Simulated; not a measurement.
Write the native input for the program that does the following.

```
Task                : relaxation of cell and atoms
Functional          : PBE
Potentials or basis : built-in PAW
Cutoff              : 420 eV (not typed: the program's choice for these potentials)
k mesh              : 10 × 10 × 10
Occupations         : fermi-dirac, width 0.05 eV
Spin                : no spin polarisation
```

The system is InPt.

```
Pt In
1.0
     1.58244    0.91362    4.32863
    -1.58244    0.91362    4.32863
     0.00000   -1.82725    4.32863
Pt In
1 1
Cartesian
  0.0000 0.0000 0.0000
  0.0000 0.0000 6.4930
```

The cell comes from a database or a generator and needn't be the stable form of this composition.

These files were run (other wordings do the same):

input.yaml

```yaml
crystal:
  lattice:
    - [1.5824430615, 0.9136239275, 4.3286344515]
    - [-1.5824430615, 0.9136239275, 4.3286344515]
    - [0.0, -1.8272478551, 4.3286344515]
  atoms:
    - { symbol: Pt, position: [0.0, 0.0, 0.0] }
    - { symbol: In, position: [0.5, 0.5, 0.5] }
hamiltonian:
  xc: pbe
  pseudopotentials: { kind: paw }
kpoints:
  mp_grid: { grid: [10, 10, 10] }
scf:
  occupations: { method: fermi_dirac, width: 0.05 }
output:
  forces: true
  stress: true
  eigenvalues: true
relax:
  f_tol: 0.01
  max_steps: 40
  cell: { stress_tol: 0.05 }
```

Potentials or basis: built-in PAW.

Command:

```bash
$ dft run input.yaml --threads 2 --pin off --max-ram 5632MiB --backend cpu --events-out ev --progress --plain --runs-dir out
```

It gave:

- Relaxed volume: 18.68 Å³/atom
- Relaxed cell: a = 4.717 Å, b = 4.717 Å, c = 4.717 Å, α = 38.98°, β = 38.98°, γ = 38.98°
- Space group after relaxing (to 0.05 Å): R-3m (No. 166)
- Energy gained by relaxing: 0.5 meV/atom
- Ionic steps: 6
- Pressure after relaxing: 0.0 GPa
- Band gap on the k mesh: none (metal or under the smearing width)

Caveat: the plane-wave basis is chosen anew once the cell has moved, so the energies of steps on either side of that aren't comparable.

Wall time 12 s on 2 threads of Arm Neoverse V2, on a shared host, peak memory 0.37 GiB.
